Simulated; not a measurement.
# TiB2: stress in a strained cell

Aim: deform TiB2 (equal xx and yy strain of +1 %) and compute stress, forces and field gradients with LAPW, PAW and all-electron datasets made for the crystal.

Computed with an electronic-structure code (DFT PBE, scalar-relativistic, unless a step's input says otherwise).

### 1 The starting structure

It takes space group P6/mmm (No. 191, hexagonal). The conventional cell has a = 3.029 Å, b = 3.029 Å, c = 3.228 Å, α = 90.00°, β = 90.00°, γ = 120.00°. Around Ti (site symmetry 6/mmm) lie 12 B at 2.38 Å. Around B (site symmetry -6m2) lie 3 B at 1.75 Å and 6 Ti at 2.38 Å.

Coordinates:

```cif
data_structure
_symmetry_space_group_name_H-M 'P 1'
_symmetry_Int_Tables_number 1
_cell_length_a 3.0292
_cell_length_b 3.0292
_cell_length_c 3.2284
_cell_angle_alpha 90.000
_cell_angle_beta 90.000
_cell_angle_gamma 120.000
_cell_volume 25.66
loop_
_atom_site_label
_atom_site_type_symbol
_atom_site_fract_x
_atom_site_fract_y
_atom_site_fract_z
_atom_site_occupancy
Ti1 Ti 0.00000 0.00000 0.00000 1
B1 B 0.33333 0.66667 0.50000 1
B2 B 0.66667 0.33333 0.50000 1
```

Atoms are numbered in the order of the input: Ti1, B2, B3.

### 2 The deformed structure

Space group P6/mmm before, P6/mmm after.

### 3 LAPW, all electrons

File input.yaml:

```yaml
crystal:
  lattice:
    - [3.0594901836, 0.0, 0.0]
    - [-1.5297450918, 2.6495962217, 0.0]
    - [0.0, 0.0, 3.2284]
  atoms:
    - { symbol: Ti, position: [0.0, 0.0, 0.0] }
    - { symbol: B, position: [0.3333333333, 0.6666666667, 0.5] }
    - { symbol: B, position: [0.6666666667, 0.3333333333, 0.5] }
kpoints:
  mp_grid: { grid: [15, 15, 13] }
  band_path:
    path:
      - [0.0, 0.0, 0.0]
      - [0.5, 0.0, 0.0]
      - [0.3333333333, 0.3333333333, 0.0]
      - [0.0, 0.0, 0.0]
      - [0.0, 0.0, 0.5]
      - [0.5, 0.0, 0.5]
      - [0.3333333333, 0.3333333333, 0.5]
      - [0.0, 0.0, 0.5]
      - [0.5, 0.0, 0.5]
    npoints: 5
scf:
  occupations: { method: fermi_dirac, width: 0.08 }
hamiltonian:
  xc: pbe
  pseudopotentials: { kind: all_electron, lapw: { basis_error: 0.001 } }
output:
  forces: true
  stress: true
  eigenvalues: true
```

Run with:

```bash
dft run input.yaml --threads 1 --pin off --max-ram 6144MiB --backend cpu --events-out ev --progress --plain --runs-dir out
```

Log (excerpt; [...] marks lines left out):

```text
LAPW: plane waves up to 8.936 Å⁻¹, error target 1.0e-3 eV per atom; small_component_spin mean_spin; B in spheres of 0.883 Å, 5 of its electrons in bands, Dirac shells []; Ti in spheres of 1.255 Å, 12 of its electrons in bands, Dirac shells []
[...]
Pseudopotentials: kind: all_electron
Pseudopotential: Ti, LAPW, valence charge 12, Koelling and Harmon's equation, gaussian nucleus
Pseudopotential: B, LAPW, valence charge 5, Koelling and Harmon's equation, gaussian nucleus
Functional definition: PBE
[...]
Crystal: 3 atoms, lattice volume = 26.171 Å³
Basis set: ecut = 304.2297726763598 eV, 327 PW (Γ), exchange–correlation at level 2
Bands: 15, of which v1, the nominal top of the filled ones, is band 11 counted from 1 (10 counted from 0)
Symmetry: 24 space group operations
Space group: P6/mmm (ITA 191), of the structure as read, at distance tolerance 3.0e-5 Å
k-points: 189 of 2925
[...]
SCF iter   1: F=—  HF=-24590.607530 eV  |F-HF|=—  |Δ(HF+E_count)|=         —  Δρ=9.52e-2  dr2=4.17e0  ethr=1.89e-2  ⟨swp⟩=2.0  Hψ=20722  notcnv=0
[...]
the basis was enlarged: its passes take 84.6 KiB over the memory plan, 1 of 1 planned eigensolver slots
[...]
SCF iter   7: F=-24588.905955 eV  HF=-24588.905955 eV  |F-HF|=1.02e-7  |Δ(HF+E_count)|=   5.19e-7  Δρ=1.45e-5  dr2=7.18e-8  ethr=1.69e-8  ⟨swp⟩=2.1  Hψ=7814  notcnv=0
[...]
NSCF: frozen V_eff on 41 k-points
SCF converged after 7 iterations
Free energy (F): -24588.905955 eV
[...]
E sigma→0 (E₀):  -24588.901748 eV
Entropy (-TS):   -0.008414 eV (-2.805 meV/atom)
Fermi energy:    15.314417 eV
[...]
--- Forces (eV/Å), atoms counted from 1 ---
  atom   1  Ti    -0.00000000    -0.00000000     0.00000000
  atom   2  B      0.00000000     0.00000000     0.00000000
  atom   3  B      0.00000000    -0.00000000     0.00000000
[...]
--- Stress (GPa, compression-positive) ---
       -6.314249      -0.000000       0.000000
       -0.000000      -6.314249       0.000000
        0.000000       0.000000      -2.336118
  P = ⅓ Tr σ = -4.9882 GPa (-49.882 kbar)
--- Band table (eV; the first three rows and the last of 189) ---
  k-point 0: bands = ["-157.8136", "-157.7987", "-41.6613", "-18.0073", "-17.7249", "-17.7249", "1.9107", "12.6719", "12.6719", "13.0894", "13.2600", "17.1478", "17.1478", "18.9205", "18.9205"]
[...]
```

It took 8.3 s on 1 thread of AMD EPYC 9B45 (Zen 5), shared host; peak memory 0.52 GiB.

This run gives: pressure -4.99 GPa; no gap.

### 4 PAW on the default files

File input.yaml:

```yaml
crystal:
  lattice:
    - [3.0594901836, 0.0, 0.0]
    - [-1.5297450918, 2.6495962217, 0.0]
    - [0.0, 0.0, 3.2284]
  atoms:
    - { symbol: Ti, position: [0.0, 0.0, 0.0] }
    - { symbol: B, position: [0.3333333333, 0.6666666667, 0.5] }
    - { symbol: B, position: [0.6666666667, 0.3333333333, 0.5] }
kpoints:
  mp_grid: { grid: [15, 15, 13] }
scf:
  occupations: { method: fermi_dirac, width: 0.08 }
hamiltonian:
  xc: pbe
  pseudopotentials: { kind: paw }
output:
  forces: true
  stress: true
  eigenvalues: true
  efg: { contact_densities: true }
```

Run with:

```bash
dft run input.yaml --threads 1 --pin off --max-ram 6144MiB --backend cpu --events-out ev --progress --plain --runs-dir out
```

Log (excerpt; [...] marks lines left out):

```text
[...]
Pseudopotentials: kind: paw
Pseudopotential: Ti, paw, valence charge 12, recommended cutoff 420 eV (normal)
Pseudopotential: B, paw, valence charge 3, recommended cutoff 420 eV (normal)
[... 1 set-up line as earlier in the session ...]
[...]
Crystal: 3 atoms, lattice volume = 26.171 Å³
Basis set: ecut = 420 eV, 503 PW (Γ), exchange–correlation on 48×48×48 points (8 copies of the dense FFT grid, shifted against one another)
Bands: 13, of which v1, the nominal top of the filled ones, is band 9 counted from 1 (8 counted from 0)
[... 2 set-up lines as earlier in the session ...]
k-points: 189 of 2925
[...]
SCF iter   1: F=—  HF=-2814.688797 eV  |F-HF|=—  |Δ(HF+E_count)|=         —  Δρ=3.05e-3  dr2=1.92e-3  ethr=1.77e-3  ⟨swp⟩=4.4  Hψ=11914  notcnv=0
[...]
--- Stress (GPa, compression-positive) ---
       -6.301755       0.000000       0.000000
       -0.000000      -6.301755       0.000000
        0.000000       0.000000      -2.373713
  P = ⅓ Tr σ = -4.9924 GPa (-49.924 kbar)
--- PAW observables at the nuclei: V_zz in 10²¹ V/m², potentials from the cell's mean, atoms counted from 1 ---
  atom   1  Ti V_zz =    +1.850902   η = 0.0000   by run symmetry: allowed
            electrostatic potential = -2532.569862 V   contact ρ = 56782.796260 e/Å³
  atom   2  B  V_zz =    +0.260048   η = 0.0000   by run symmetry: allowed
            electrostatic potential = -331.092095 V   contact ρ = 486.181600 e/Å³
  atom   3  B  V_zz =    +0.260048   η = 0.0000   by run symmetry: allowed
            electrostatic potential = -331.092095 V   contact ρ = 486.181600 e/Å³
--- Band table (eV; the first three rows and the last of 189) ---
  k-point 0: bands = ["-42.1050", "-18.4509", "-18.1669", "-18.1669", "1.4621", "12.2262", "12.2262", "12.6438", "12.8138", "16.7010", "16.7010", "18.4743", "18.4743"]
[...]
```

Wall time 1.8 s (1 thread of AMD EPYC 9B45 (Zen 5), shared host); peak memory 0.43 GiB.

In short: pressure -4.99 GPa; no gap; Vzz Ti1 1.85 (η = 0.00), B2 0.26 (η = 0.00) (10²¹ V/m²).

### 5 All-electron PAW on datasets made for the crystal

input.yaml: that of step 4 with these lines changed.

```diff
@@ -15,3 +15,3 @@
   xc: pbe
-  pseudopotentials: { kind: paw }
+  pseudopotentials: { kind: all_electron, datasets: crystal }
 output:
```

Run with:

```bash
dft run input.yaml --threads 1 --pin off --max-ram 6144MiB --backend cpu --events-out ev --progress --plain --runs-dir out
```

Log:

```text
hamiltonian.pseudopotentials.datasets: crystal makes datasets for this crystal and solves the spheres of its atoms anew in each pass: cutoff 360.0 eV, the density's 1440.0 eV; for an error of 0.50 meV an atom under PBE, 1.5 meV for the cell; an energy difference from a run of another recipe may be off by several times the error for the cell, under r2SCAN by more, where some 0.1 meV an atom stays at smaller errors; B in spheres of 0.878 Å, 3 of its electrons in bands; Ti in spheres of 1.376 Å, 4 of its electrons in bands, 8 on its site; only band paths and densities of states list, in semicore columns, the levels of the semicore shells that are solved separately: 3s of Ti, 3p of Ti
Engine: dft
[... 1 set-up line as earlier in the session ...]
Pseudopotential: Ti, paw, valence charge 12, recommended cutoff 360 eV (normal), Koelling and Harmon's equation, gaussian nucleus
Pseudopotential: B, paw, valence charge 3, recommended cutoff 360 eV (normal), Koelling and Harmon's equation, gaussian nucleus
[... 1 set-up line as earlier in the session ...]
  parameter kappa = 0.804
  parameter beta = 0.06672455060314922
  exchange = pbe_x(kappa = kappa, mu = beta*pi^2/3)
  correlation = pbe_c(beta = beta)
Crystal: 3 atoms, lattice volume = 26.171 Å³
Basis set: ecut = 360 eV, 405 PW (Γ), exchange–correlation on 40×40×40 points (8 copies of the dense FFT grid, shifted against one another)
Bands: 9, of which v1, the nominal top of the filled ones, is band 5 counted from 1 (4 counted from 0)
[... 2 set-up lines as earlier in the session ...]
k-points: 189 of 2925
Non-local potential: Ti, projectors of the file, l = 0: 1, l = 1: 1, l = 2: 2
Non-local potential: B, projectors of the file, l = 0: 1, l = 1: 1
PAW form: soft (Blöchl's): semilocal exchange-correlation on the pseudo side does not see the compensation charge
PAW one-centre angular grid: Ti, 590 points (default); XC on its mesh's 1951 points in the sphere
PAW one-centre angular grid: B, 110 points (default); XC on its mesh's 1933 points in the sphere
Initial density: superposition of atomic densities (neutral atoms: chi_scale 0, normalization atom)
Initial wavefunctions: pseudopotential atomic-orbital guess
Functional: x = pbe(κ = 0.804, μ = 0.2195149727645171), c = pbe(β = 0.06672455060314922)
iter 1 solved again at ethr=5.79e-2 eV; its pass at ethr=1.00e-1 eV (dr2=5.79e0 eV) is discarded
SCF iter   1: F=—  HF=-24590.393032 eV  |F-HF|=—  |Δ(HF+E_count)|=         —  Δρ=1.23e-1  dr2=6.50e0  ethr=5.79e-2  ⟨swp⟩=2.0  Hψ=10690  notcnv=0
preconditioner: auto → none  [metal: Δε(μ)=0.118 eV  Ē_g=9.648 eV  σ=0.080 eV  W_gap=0.32  n_scr=2 (ndim 8)  ℏωp=23.0 eV  f_vac=0.000  D(μ)=0.39/eV (n_scr^D=0)  sad-step TF]
SCF iter   2: F=—  HF=-24589.019813 eV  |F-HF|=—  |Δ(HF+E_count)|=    1.37e0  Δρ=3.86e-2  dr2=6.41e-1  ethr=5.79e-2  ⟨swp⟩=3.3  Hψ=4029  notcnv=0  defer=14
iter 3 solved again at ethr=5.68e-4 eV; its pass at ethr=6.41e-3 eV (dr2=5.68e-2 eV) is discarded
SCF iter   3: F=—  HF=-24588.928043 eV  |F-HF|=—  |Δ(HF+E_count)|=   9.18e-2  Δρ=1.38e-2  dr2=6.00e-2  ethr=5.68e-4  ⟨swp⟩=2.2  Hψ=9425  notcnv=0  defer=14
SCF iter   4: F=—  HF=-24588.914401 eV  |F-HF|=—  |Δ(HF+E_count)|=   1.36e-2  Δρ=8.86e-3  dr2=3.97e-2  ethr=5.68e-4  ⟨swp⟩=3.9  Hψ=5304  notcnv=0  defer=2
SCF iter   5: F=—  HF=-24588.904402 eV  |F-HF|=—  |Δ(HF+E_count)|=   1.00e-2  Δρ=2.65e-3  dr2=3.26e-3  ethr=3.97e-4  ⟨swp⟩=2.0  Hψ=3257  notcnv=0  defer=2
SCF iter   6: F=—  HF=-24588.906721 eV  |F-HF|=—  |Δ(HF+E_count)|=   2.32e-3  Δρ=8.72e-4  dr2=3.21e-4  ethr=3.26e-5  ⟨swp⟩=3.6  Hψ=4625  notcnv=0
SCF iter   7: F=—  HF=-24588.906696 eV  |F-HF|=—  |Δ(HF+E_count)|=   2.53e-5  Δρ=1.48e-4  dr2=4.94e-6  ethr=3.21e-6  ⟨swp⟩=3.0  Hψ=3349  notcnv=0
SCF iter   8: F=—  HF=-24588.906701 eV  |F-HF|=—  |Δ(HF+E_count)|=   4.89e-6  Δρ=9.19e-5  dr2=3.06e-6  ethr=4.94e-8  ⟨swp⟩=3.5  Hψ=3797  notcnv=0
SCF iter   9: F=—  HF=-24588.906700 eV  |F-HF|=—  |Δ(HF+E_count)|=   6.14e-7  Δρ=4.27e-5  dr2=6.82e-7  ethr=3.06e-8  ⟨swp⟩=2.0  Hψ=2702  notcnv=0
SCF iter  10: F=-24588.906700 eV  HF=-24588.906700 eV  |F-HF|=1.12e-8  |Δ(HF+E_count)|=   1.18e-7  Δρ=6.76e-6  dr2=1.08e-8  ethr=6.82e-9  ⟨swp⟩=3.0  Hψ=3011  notcnv=0
SCF 1 converged in 10 iterations: F = -24588.906711 eV  dr2 = 1.08e-8
  Residual-converged pass: ⟨swp⟩=4.8  Hψ=4721  notcnv=0  max |occ|·‖R‖ = 6.4e-6 eV (tolerance 6.5e-6 eV)  dr2=1.04e-8  dr2_onsite=7.65e-9  max |Δocc| = 6.4e-9
SCF converged after 10 iterations
Free energy (F): -24588.906711 eV
Harris-Foulkes:  -24588.906711 eV  (|F-HF|=1.12e-8)
Internal energy: -24588.898298 eV  (E = F + TS)
E sigma→0 (E₀):  -24588.902505 eV
Entropy (-TS):   -0.008413 eV (-2.804 meV/atom)
Past the cutoff: the bands carry plane waves up to 1.75 times it, of which those up to 1.5 times it add -0.000704 eV an atom, each by itself; the spheres take 0.000126 eV an atom off the energy for waves past 1.75 times it
By the cutoff:   a pressure is off by up to 0.007 GPa (1.2 times the spheres' own share and the shells' term, over an atom's volume, and 0.004 GPa: a bound that held against runs at twice the plane waves)
Past the cutoffs: a stress includes 0.0043 GPa for waves and charges beyond them, in addition to the slope of what the spheres take
In the spheres:  the bands' charges fall short by 3.7e-6 e at most (sound up to 1e-3), those of shells solved beside the bands by 5.6e-7 e (sound up to 5e-4)
Fermi energy:    15.314632 eV
--- Per-component energies (eV) ---
  The terms above E_closure are by the made datasets' own strengths, without shells solved beside the bands.
--- Forces (eV/Å), atoms counted from 1 ---
  atom   1  Ti     0.00000000     0.00000000     0.00000000
  atom   2  B      0.00000000     0.00000000     0.00000000
  atom   3  B      0.00000000    -0.00000000     0.00000000
  max |Σ_I F_I| component: 5.55e-17 eV/Å
--- Stress (GPa, compression-positive) ---
       -6.319132       0.000000       0.000000
        0.000000      -6.319132       0.000000
        0.000000       0.000000      -2.332887
  P = ⅓ Tr σ = -4.9904 GPa (-49.904 kbar)
  It holds what live shells' own plane waves past their cutoff add
--- PAW observables at the nuclei: V_zz in 10²¹ V/m², potentials from the cell's mean, atoms counted from 1 ---
  atom   1  Ti V_zz =    +1.910397   η = 0.0000   by run symmetry: allowed
            electrostatic potential = -2532.450344 V   contact ρ = 56830.249731 e/Å³
  atom   2  B  V_zz =    +0.293262   η = 0.0000   by run symmetry: allowed
            electrostatic potential = -331.120211 V   contact ρ = 486.203782 e/Å³
  atom   3  B  V_zz =    +0.293262   η = 0.0000   by run symmetry: allowed
            electrostatic potential = -331.120211 V   contact ρ = 486.203782 e/Å³
--- Band table (eV; the first three rows and the last of 189) ---
  k-point 0: bands = ["1.9107", "12.6719", "12.6719", "13.0894", "13.2603", "17.1483", "17.1483", "18.9204", "18.9204"]
  k-point 1: bands = ["1.9888", "12.1892", "12.7341", "12.7341", "14.0730", "16.9413", "16.9413", "18.7839", "18.7839"]
  k-point 2: bands = ["2.2163", "11.1552", "12.9194", "12.9194", "14.8719", "16.4776", "16.4776", "18.3985", "18.3985"]
  k-point 188: bands = ["6.8089", "6.8089", "9.6339", "12.1636", "12.1636", "17.7754", "19.3177", "19.3177", "19.7862"]
  guard bands above this table: 0 of the run's 9 bands, where the rule asks 2: the bands that hold charge and the lowest empty level above them stay in the table. A level can be missing at the table's top as with no guard band: raise scf.n_extra_bands
```

Wall time 6.9 s (1 thread of AMD EPYC 9B45 (Zen 5), shared host); peak memory 0.61 GiB.

This run gives: pressure -4.99 GPa; no gap; Vzz Ti1 1.91 (η = 0.00), B2 0.29 (η = 0.00) (10²¹ V/m²).

### 6 Side by side

Stress (GPa, compression positive):

```
          method     xx     yy     zz    yz    xz    xy
            LAPW  -6.31  -6.31  -2.34  0.00  0.00  0.00
             PAW  -6.30  -6.30  -2.37  0.00  0.00  0.00
crystal datasets  -6.32  -6.32  -2.33  0.00  0.00  0.00
```

| method | pressure (GPa) | Vzz Ti1 (10²¹ V/m²) | Vzz B2 (10²¹ V/m²) | SCF cycles, all passes |
| --- | --- | --- | --- | --- |
| LAPW | -4.99 | – | – | 7 |
| PAW | -4.99 | 1.85 | 0.26 | 6 |
| crystal datasets | -4.99 | 1.91 | 0.29 | 10 |

### 7 What came out

| quantity | value |
| --- | --- |
| pressure | LAPW -4.99, PAW -4.99, crystal datasets -4.99 GPa |
| largest shear or deviatoric stress (LAPW) | 2.65 GPa |

The largest part of the stress beyond the pressure is 2.65 GPa in size, in the zz component; the atoms are carried along and not relaxed. No run of the undeformed cell stands beside it, so the pressure holds what the given cell had before the change. PAW: stress within 0.04 GPa of LAPW. Crystal datasets: stress within 0.01 GPa of LAPW.
